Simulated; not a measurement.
# CoIr under changes of volume

One of the cells (12.708 Å³/atom); the others are scaled copies at fixed shape and fractional positions:

```
Ir Co
1.0
     2.67464    0.00000    0.00000
    -1.33732    2.31631    0.00000
     0.00000    0.00000    4.10252
Ir Co
1 1
Direct
  0.66667 0.33333 0.50000
  0.00000 0.00000 0.00000
```

The cell comes from a database or a generator and needn't be the stable form of this composition.

| Quantity | Value |
| --- | --- |
| Program | unnamed code |
| Functional | r2SCAN |
| Potentials or basis | built-in PAW |
| Cutoff | 500 eV (not typed: the program's choice for these potentials) |
| k mesh | 11 × 11 × 7 |
| Occupations | fermi-dirac, width 0.05 eV |
| Spin | collinear spin, ferromagnetic start |
| Starting moments | [0.6, 2.0] μB |

```csv
volume (Å³/atom),energy over the lowest point (meV/atom),pressure (GPa),moment (μB per cell)
11.946,?,?,?
12.200,34.02,17.4,2.47
12.454,12.16,10.2,2.49
12.708,1.23,3.8,2.52
12.962,0.00,-2.0,2.54
13.216,7.39,-7.1,2.56
13.471,22.44,-11.7,2.58
```

Problem. What does the run at 11.946 Å³/atom give?

Solution. Energy over the lowest point 68.06 meV/atom; pressure 25.4 GPa; moment 2.43 μB per cell.

Worked out: A Birch-Murnaghan fit of order 3 (a polynomial in V^(-2/3)) to the other rows has its minimum at 12.87 Å³/atom with B0 = V·E''(V) = 287 GPa and B' = 5.1 at fixed shape and positions, which overstates the stiffness. It gives 68.24 meV/atom at 11.946 Å³/atom, against the run's 68.06, and -dE/dV = 25.8 GPa, against 25.4. A straight line through the other rows of the moment, of slope 0.0877 μB per Å³/atom, extrapolates to 2.45 μB, against the run's 2.43.

Energies are extrapolated to zero smearing.

Caveats: the magnetic or orbital state may not be the lowest; the PAW data sets come from PBE, with cores solved anew for the run's functional, which leaves a small shift of forces and pressure.

Time and hardware: 7 timed runs behind this (r2SCAN single point; inputs of 2 atoms) took 12 to 15 s of wall time each (median 13 s), on 2 threads of AMD EPYC 7R43 (Zen 3). Launch command: `dft run input.yaml --threads 2 --pin off --max-ram 5632MiB --backend cpu --events-out ev --progress --plain --runs-dir out`. The hosts were shared, so the times are rough. The program was a development build.
